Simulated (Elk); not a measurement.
# TcB (P-6m2) in Elk: notebook

One crystal, TcB, is run at these levels: LDA, PBEsol, TB-mBJ; tasks: band structure.

Program: Elk 11.2.3 (patched build). These are calculated values, not measurements. Logs are shortened: lines on timing, memory, paths and dates and some standing lists are left out, and cuts for length are marked.

### 1 Starting point

It takes space group P-6m2 (No. 187, hexagonal). The conventional cell has a = 2.880 Å, b = 2.880 Å, c = 2.946 Å, α = 90.00°, β = 90.00°, γ = 120.00°. Around Tc (site symmetry -6m2) lie 6 B at 2.22 Å. Around B (site symmetry -6m2) lie 6 Tc at 2.22 Å.

The cell comes from a database or a generator and needn't be the stable form of this composition.

### 2 Band structure, LDA

Contents of elk.in:

```
tasks
  0
  21

xctype
  3

rgkmax
  10.0

gmaxvr
  20.0

lmaxapw
  10

lmaxo
  10

nrmtscf
  1.5

nxlo
  2

lorbcnd
  .true.

nempty
  8

epspot
  1e-06

epsengy
  1e-05

maxscl
  120

stype
  3

swidth
  0.001837466

tforce
  .true.

plot1d
  8 80
  0.0 0.0 0.0
  0.5 0.0 0.0
  0.3333333333 0.3333333333 0.0
  0.0 0.0 0.0
  0.0 0.0 0.5
  0.5 0.0 0.5
  0.3333333333 0.3333333333 0.5
  0.0 0.0 0.5

sppath
  './'

avec
  5.44314579342 0.00000000000 0.00000000000
  -2.72157289662 4.71390253360 0.00000000000
  0.00000000000 0.00000000000 5.56628656584

atoms
  2
  'Tc.in'
  1
  0.0000000000 0.0000000000 0.0000000000   0.000 0.000 0.000
  'B.in'
  1
  0.3333333333 0.6666666667 0.5000000000   0.000 0.000 0.000

ngridk
  9 9 8
```

Contents of Tc.in:

```
 'Tc'                                       : spsymb
 'technetium'                               : spname
  -43.0000                                  : spzn
   178643.0716                              : spmass
  0.304997E-06    2.3200    44.9849    600    : rminsp, rmt, rmaxsp, nrmt
  15                                        : nstsp
   1   0   1   2.00000  T                   : nsp, lsp, ksp, occsp, spcore
   2   0   1   2.00000  T
   2   1   1   2.00000  T
   2   1   2   4.00000  T
   3   0   1   2.00000  T
   3   1   1   2.00000  T
   3   1   2   4.00000  T
   3   2   2   4.00000  T
   3   2   3   6.00000  T
   4   0   1   2.00000  F
   4   1   1   2.00000  F
   4   1   2   4.00000  F
   4   2   2   4.00000  F
   4   2   3   2.00000  F
   5   0   1   1.00000  F
   1                                        : apword
    0.1500   0  F                           : apwe0, apwdm, apwve
   0                                        : nlx
   6                                        : nlorb
   0   2                                    : lorbl, lorbord
    0.1500   0  F                           : lorbe0, lorbdm, lorbve
    0.1500   1  F
   1   2                                    : lorbl, lorbord
    0.1500   0  F                           : lorbe0, lorbdm, lorbve
    0.1500   1  F
   2   2                                    : lorbl, lorbord
    0.1500   0  F                           : lorbe0, lorbdm, lorbve
    0.1500   1  F
   0   2                                    : lorbl, lorbord
    0.1500   0  F                           : lorbe0, lorbdm, lorbve
   -2.5825   0  T
   1   2                                    : lorbl, lorbord
    0.1500   0  F                           : lorbe0, lorbdm, lorbve
   -1.5257   0  T
   2   2                                    : lorbl, lorbord
    0.1500   0  F                           : lorbe0, lorbdm, lorbve
   -0.1656   0  T
```

Contents of B.in:

```
 'B'                                        : spsymb
 'boron'                                    : spname
  -5.00000                                  : spzn
   19707.24742                              : spmass
  0.894427E-06    1.6000    45.4840    300    : rminsp, rmt, rmaxsp, nrmt
   3                                        : nstsp
   1   0   1   2.00000  T                   : nsp, lsp, ksp, occsp, spcore
   2   0   1   2.00000  F
   2   1   1   1.00000  F
   1                                        : apword
    0.1500   0  F                           : apwe0, apwdm, apwve
   0                                        : nlx
   2                                        : nlorb
   0   2                                    : lorbl, lorbord
    0.1500   0  F                           : lorbe0, lorbdm, lorbve
    0.1500   1  F
   1   2                                    : lorbl, lorbord
    0.1500   0  F                           : lorbe0, lorbdm, lorbve
    0.1500   1  F
```

Potentials or basis: APW+lo converged.

The run is started by

```
$ OMP_NUM_THREADS=2 elk
```

INFO.OUT:

```text
┌─────────────────────────┐
│ Elk code version 11.2.3 │
└─────────────────────────┘

All units are atomic (Hartree, Bohr, etc.)

┌─────────────────────────────────────────────────┐
│ Ground-state run starting from atomic densities │
└─────────────────────────────────────────────────┘

Lattice vectors :
   5.443145793       0.000000000       0.000000000
  -2.721572897       4.713902534       0.000000000
   0.000000000       0.000000000       5.566286566

Reciprocal lattice vectors :
   1.154329784      0.6664526114      -0.000000000
   0.000000000       1.332905223       0.000000000
   0.000000000      -0.000000000       1.128792999

Unit cell volume      :    142.8223342
Brillouin zone volume :    1.736774677

Muffin-tin inner radius fraction :   0.1000000000E-01

Nuclei treated as point charges

Species : 1 (Tc)
 parameters loaded from : Tc.in
 name : technetium
 nuclear charge    :   -43.00000000
 electronic charge :    43.00000000
 atomic mass :    178643.0716
 muffin-tin radius :    2.320000000
 number of radial points in muffin-tin :    897
 inner part over the whole radius :   0.9985874432E-02
 number on inner part of muffin-tin    :    643
 approximate nuclear radius :   0.8398520868E-04
 number of mesh points to nuclear radius :    333
 atomic positions (lattice), magnetic fields (Cartesian) :
  1 :   0.00000000  0.00000000  0.00000000    0.00000000  0.00000000  0.00000000

Species : 2 (B)
 parameters loaded from : B.in
 name : boron
 nuclear charge    :   -5.000000000
 electronic charge :    5.000000000
 atomic mass :    19707.24742
 muffin-tin radius :    1.600000000
 number of radial points in muffin-tin :    449
 inner part over the whole radius :   0.9795841928E-02
 number on inner part of muffin-tin    :    309
 approximate nuclear radius :   0.4534157419E-04
 number of mesh points to nuclear radius :    132
 atomic positions (lattice), magnetic fields (Cartesian) :
  1 :   0.33333333  0.66666667  0.50000000    0.00000000  0.00000000  0.00000000

Total number of atoms per unit cell :    2
Total muffin-tin volume :    69.46341168
 ratio of muffin-tin to unit cell volume :   0.4863623891

Spin treatment :
 spin-unpolarised

Number of Bravais lattice symmetries :   24
Number of crystal symmetries         :   12
Crystal has no inversion symmetry
Complex Hermitian eigensolver will be used

k-point grid :      9     9     8
k-point offset :    0.000000000       0.000000000       0.000000000
k-point set is reduced with full crystal symmetry group
Total number of k-points :       95

Muffin-tin radius times maximum |G+k| :    10.00000000
 using average radius
Maximum |G+k| for APW functions       :    5.102040816
Maximum (1/2)|G+k|²                   :    13.01541025
Maximum |G| for potential and density :    20.00000000
Constant for pseudocharge density :   12
 order of it for each species :   19  19
 order of it for pair densities of each species (exact exchange by exxq0 0: 23) :   19  13
Radial integration step length :    1

G-vector grid sizes :     35    35    36
Number of G-vectors :    19277

Maximum angular momentum used for
 APW functions            :   10
 outer part of muffin-tin :   10
 inner part of muffin-tin :    2

Total nuclear charge    :   -48.00000000
Total core charge       :    30.00000000
Total valence charge    :    18.00000000
Total excess charge     :    0.000000000
Total electronic charge :    48.00000000

Effective Wigner radius, rₛ :   0.8922545268

Number of empty states         :     16
Total number of valence states :     26
Total number of core states    :     30

Conduction state local-orbitals added automatically
Third-order local-orbitals added for an l without core states : F
Total number of local-orbitals :    292

Exchange-correlation functional :      3     0     0
 Perdew-Wang/Ceperley-Alder, Phys. Rev. B 45, 13244 (1992)
 gradient requirement :    0
 local density approximation (LDA)

Smearing type :    3
[... 16 lines left out ...]

Energies :
 Fermi                       :     0.33132517700969
 sum of occupied eigenvalues :     -2559.8043277629
 electron kinetic            :      4461.6943525795
 core electron kinetic       :      4353.3147907684
 Coulomb                     :     -8641.5759268737
 Coulomb potential           :     -6865.2033504804
 nuclear-nuclear             :     -541.06742610652
 electron-nuclear            :     -9346.4176863233
 Madelung                    :     -5208.9742516335
 xc potential                :     -156.29532986198
 exchange                    :     -123.45291899408
 correlation                 :     -4.3291631928627
 electron entropic           :    -0.11558010965171E-03
 total energy                :     -4307.6637720613

Density of states at Fermi energy :    9.907519354
 (states/Hartree/unit cell)

Estimated indirect band gap :   0.4969614689E-02
 from k-point 18 to k-point 1
Estimated direct band gap   :   0.1613533839E-01
 at k-point 18

Charges :
 core                        :    30.00000000
 valence                     :    18.00000000
 interstitial                :    3.884550067
 muffin-tins (core leakage)
  species : 1 (Tc)
   atom 1                    :    40.02074231     (  0.7712536387E-07)
  species : 2 (B)
   atom 1                    :    4.094707619     (  0.2953309826E-03)
 total in muffin-tins        :    44.11544993
 total calculated charge     :    47.99970928
 total charge                :    48.00000000
 error                       :   0.2907237990E-03

┌─────────────────┐
│ Loop number : 2 │
└─────────────────┘

Energies :
 Fermi                       :     0.33175360215134
 sum of occupied eigenvalues :     -2559.9111524265
 electron kinetic            :      4462.1098535087
 core electron kinetic       :      4353.6066550535
 Coulomb                     :     -8641.8577580246
 Coulomb potential           :     -6864.9043597989
 nuclear-nuclear             :     -541.06742610652
 electron-nuclear            :     -9347.2900207055
 Madelung                    :     -5209.4055781251
 xc potential                :     -157.11664613634
 exchange                    :     -123.46900869784
 correlation                 :     -4.3295873765319
 electron entropic           :    -0.11663626652336E-03
 total energy                :     -4307.5466172264

Density of states at Fermi energy :    9.823389017
 (states/Hartree/unit cell)

Estimated indirect band gap :   0.6969497671E-02
 from k-point 82 to k-point 40
Estimated direct band gap   :   0.1744758248E-01
 at k-point 18

Charges :
 core                        :    30.00000000
 valence                     :    18.00000000
 interstitial                :    3.873101879
 muffin-tins (core leakage)
  species : 1 (Tc)
   atom 1                    :    40.05375506     (  0.7304699778E-07)
  species : 2 (B)
   atom 1                    :    4.073143062     (  0.2956866941E-03)
 total in muffin-tins        :    44.12689812
 total calculated charge     :    47.99970896
 total charge                :    48.00000000
 error                       :   0.2910445303E-03

RMS change in Kohn-Sham potential (target) :   0.2702516485     (  0.1000000000E-05)
Absolute change in total energy (target)   :   0.1171548348     (  0.1000000000E-04)

[... 13 loops left out; their totals and residuals stand in TOTENERGY.OUT and RMSDVS.OUT ...]

┌──────────────────┐
│ Loop number : 16 │
└──────────────────┘

Energies :
 Fermi                       :     0.48481076756297
 sum of occupied eigenvalues :     -2555.0598914504
 electron kinetic            :      4470.4472000846
 core electron kinetic       :      4353.7255502278
 Coulomb                     :     -8649.1674632505
 Coulomb potential           :     -6855.4553188654
 nuclear-nuclear             :     -541.06742610652
 electron-nuclear            :     -9371.8129546308
 Madelung                    :     -5221.4398038178
 xc potential                :     -170.05177266958
 exchange                    :     -123.96631424577
 correlation                 :     -4.3438737686299
 electron entropic           :    -0.30135713382708E-03
 total energy                :     -4307.0307525374

Density of states at Fermi energy :    28.64706089
 (states/Hartree/unit cell)

Estimated indirect band gap :   0.6358748055E-03
 from k-point 79 to k-point 9
Estimated direct band gap   :   0.3676305069E-01
 at k-point 89

Charges :
 core                        :    30.00000000
 valence                     :    18.00000000
 interstitial                :    3.482265018
 muffin-tins (core leakage)
  species : 1 (Tc)
   atom 1                    :    41.00133909     ( -0.1512687930E-07)
  species : 2 (B)
   atom 1                    :    3.516395892     (  0.2954257548E-03)
 total in muffin-tins        :    44.51773498
 total calculated charge     :    47.99970835
 total charge                :    48.00000000
 error                       :   0.2916466752E-03

RMS change in Kohn-Sham potential (target) :   0.6506112585E-07 (  0.1000000000E-05)
Absolute change in total energy (target)   :   0.7937517694E-05 (  0.1000000000E-04)

Convergence targets achieved

┌──────────────────┐
│ Loop number : 17 │
└──────────────────┘

Energies :
 Fermi                       :     0.48481078878034
 sum of occupied eigenvalues :     -2555.0598891944
 electron kinetic            :      4470.4472014937
 core electron kinetic       :      4353.7255513210
 Coulomb                     :     -8649.1674619993
 Coulomb potential           :     -6855.4553189594
 nuclear-nuclear             :     -541.06742610652
 electron-nuclear            :     -9371.8129521653
 Madelung                    :     -5221.4398025196
 xc potential                :     -170.05177172874
 exchange                    :     -123.96631421778
 correlation                 :     -4.3438737689504
 electron entropic           :    -0.30135716016518E-03
 total energy                :     -4307.0307498495

Density of states at Fermi energy :    28.64706387
 (states/Hartree/unit cell)

Estimated indirect band gap :   0.6358790808E-03
 from k-point 84 to k-point 9
Estimated direct band gap   :   0.3676305063E-01
 at k-point 89

Charges :
 core                        :    30.00000000
 valence                     :    18.00000000
 interstitial                :    3.482264940
 muffin-tins (core leakage)
  species : 1 (Tc)
   atom 1                    :    41.00133902     ( -0.1512555059E-07)
  species : 2 (B)
   atom 1                    :    3.516396045     (  0.2954257507E-03)
 total in muffin-tins        :    44.51773506
 total calculated charge     :    47.99970835
 total charge                :    48.00000000
 error                       :   0.2916466723E-03

┌──────────────────────────────┐
│ Self-consistent loop stopped │
└──────────────────────────────┘

Warning : core states of species 2 leak from the muffin-tin :   0.2954257507E-03

Wrote STATE.OUT

Forces :
 species :    1 (Tc)
  atom :    1
   Hellmann-Feynman          :    -0.00000000   -0.00000000    0.00000000
   IBS                       :     0.00000000    0.00000000    0.00000000
   total force               :     0.00000000    0.00000000    0.00000000
   total magnitude           :     0.00000000
 species :    2 (B)
  atom :    1
   Hellmann-Feynman          :     0.00000000    0.00000000    0.00000000
   IBS                       :    -0.00000000   -0.00000000    0.00000000
   total force               :    -0.00000000   -0.00000000    0.00000000
   total magnitude           :     0.00000000
```

It took 6.9 min on 2 threads of Intel Xeon at 2.50GHz (Skylake/Cascade Lake), shared host; peak memory 0.2 GiB.

Results:

```
Free energy                          : -117200.2773 eV
Band gap along the path              : none (metal or under the smearing width)
Density of states at the Fermi level : 1.05 states/eV per cell
```

Levels at the corners of the path, in eV from the Fermi level:
| point | band 6 | band 7 | band 8 | band 9 | band 10 | band 11 | band 12 | band 13 |
| --- | --- | --- | --- | --- | --- | --- | --- | --- |
| Γ | -3.90 | -2.37 | -2.37 | 1.34 | 1.34 | 2.42 | 7.58 | 7.58 |
| M | -4.75 | -3.08 | -2.98 | 0.70 | 1.66 | 3.55 | 4.40 | 7.93 |
| K | -4.65 | -3.43 | -2.64 | -0.60 | 1.50 | 2.78 | 3.11 | 9.66 |
| Γ | -3.90 | -2.37 | -2.37 | 1.34 | 1.34 | 2.42 | 7.58 | 7.58 |
| A | -6.49 | -1.24 | -1.24 | -1.02 | -1.02 | 2.29 | 6.66 | 6.66 |
| L | -5.10 | -2.85 | -1.83 | 0.99 | 2.38 | 2.67 | 7.90 | 9.77 |
| H | -5.67 | -3.99 | -1.09 | 0.30 | 2.28 | 6.46 | 7.29 | 8.66 |
| A | -6.49 | -1.24 | -1.24 | -1.02 | -1.02 | 2.29 | 6.66 | 6.66 |

Caveat: some core charge leaks from the spheres.

### 3 Band structure, PBEsol

Edit elk.in of step 2 so:

```diff
@@ -3,5 +3,8 @@
   21
+  33
+  43
+  53
 
 xctype
-  3
+  22
 
@@ -60,2 +63,12 @@
 
+plot3d
+  0 0 0
+  1 0 0
+  0 1 0
+  0 0 1
+  15 15 15
+
+tshift
+  .false.
+
 sppath
```

Tc.in is that of step 2.

B.in is that of step 2.

Potentials or basis: APW+lo converged.

The run is started by

```
$ OMP_NUM_THREADS=2 elk
```

Run time: 9.1 min. Hardware: 2 threads of Intel Xeon at 2.50GHz (Skylake/Cascade Lake), shared host; peak memory 0.2 GiB.

Results (log left out):

```
Free energy                          : -117259.4790 eV
Band gap along the path              : none (metal or under the smearing width)
Density of states at the Fermi level : 1.04 states/eV per cell
```

Levels at the corners of the path, in eV from the Fermi level:
| point | band 6 | band 7 | band 8 | band 9 | band 10 | band 11 | band 12 | band 13 |
| --- | --- | --- | --- | --- | --- | --- | --- | --- |
| Γ | -3.91 | -2.37 | -2.37 | 1.34 | 1.34 | 2.46 | 7.67 | 7.67 |
| M | -4.80 | -3.11 | -2.97 | 0.70 | 1.67 | 3.57 | 4.42 | 7.99 |
| K | -4.66 | -3.47 | -2.64 | -0.61 | 1.51 | 2.81 | 3.09 | 9.74 |
| Γ | -3.91 | -2.37 | -2.37 | 1.34 | 1.34 | 2.46 | 7.67 | 7.67 |
| A | -6.51 | -1.23 | -1.23 | -1.02 | -1.02 | 2.31 | 6.73 | 6.73 |
| L | -5.11 | -2.84 | -1.87 | 0.98 | 2.38 | 2.68 | 7.88 | 9.86 |
| H | -5.69 | -4.01 | -1.09 | 0.30 | 2.30 | 6.49 | 7.26 | 8.65 |
| A | -6.51 | -1.23 | -1.23 | -1.02 | -1.02 | 2.31 | 6.73 | 6.73 |

Caveat: some core charge leaks from the spheres.

### 4 Band structure, TB-mBJ

Edit elk.in of step 3 so:

```diff
@@ -3,14 +3,11 @@
   21
-  33
-  43
-  53
 
 xctype
-  22
+  100 208 12
 
 rgkmax
-  10.0
+  8.0
 
 gmaxvr
-  20.0
+  14.0
 
@@ -25,13 +22,4 @@
 
-nxlo
-  2
-
-lorbcnd
-  .true.
-
 nempty
   8
-
-epspot
-  1e-06
 
@@ -49,3 +37,9 @@
 
-tforce
+mixtype
+  1
+
+beta0
+  0.15
+
+metagga
   .true.
@@ -62,12 +56,2 @@
   0.0 0.0 0.5
-
-plot3d
-  0 0 0
-  1 0 0
-  0 1 0
-  0 0 1
-  15 15 15
-
-tshift
-  .false.
```

Tc.in is that of step 3.

B.in is that of step 3.

Potentials or basis: APW+lo.

The run is started by

```
$ OMP_NUM_THREADS=2 elk
```

Wall time 16 min (2 threads of Intel Xeon at 2.50GHz (Skylake/Cascade Lake), shared host); peak memory 0.19 GiB.

The run converged. Its results:

```yaml
Band_gap_along_the_path: none (metal or under the smearing width)
Density_of_states_at_the_Fermi_level: 1.05 states/eV per cell
```

Levels at the corners of the path, in eV from the Fermi level:
| point | band 7 | band 8 | band 9 | band 10 | band 11 | band 12 |
| --- | --- | --- | --- | --- | --- | --- |
| Γ | -2.33 | -2.33 | 1.19 | 1.19 | 2.62 | 8.01 |
| M | -3.05 | -3.00 | 0.56 | 1.67 | 3.79 | 4.48 |
| K | -3.26 | -2.72 | -0.69 | 1.55 | 3.01 | 3.09 |
| Γ | -2.33 | -2.33 | 1.19 | 1.19 | 2.62 | 8.01 |
| A | -1.22 | -1.22 | -1.12 | -1.12 | 2.36 | 7.13 |
| L | -2.89 | -1.78 | 1.21 | 2.31 | 2.72 | 7.87 |
| H | -3.99 | -0.97 | 0.44 | 2.34 | 6.54 | 7.20 |
| A | -1.22 | -1.22 | -1.12 | -1.12 | 2.36 | 7.13 |

Caveat: this is a model potential without an energy functional, so only levels have meaning; some core charge leaks from the spheres.
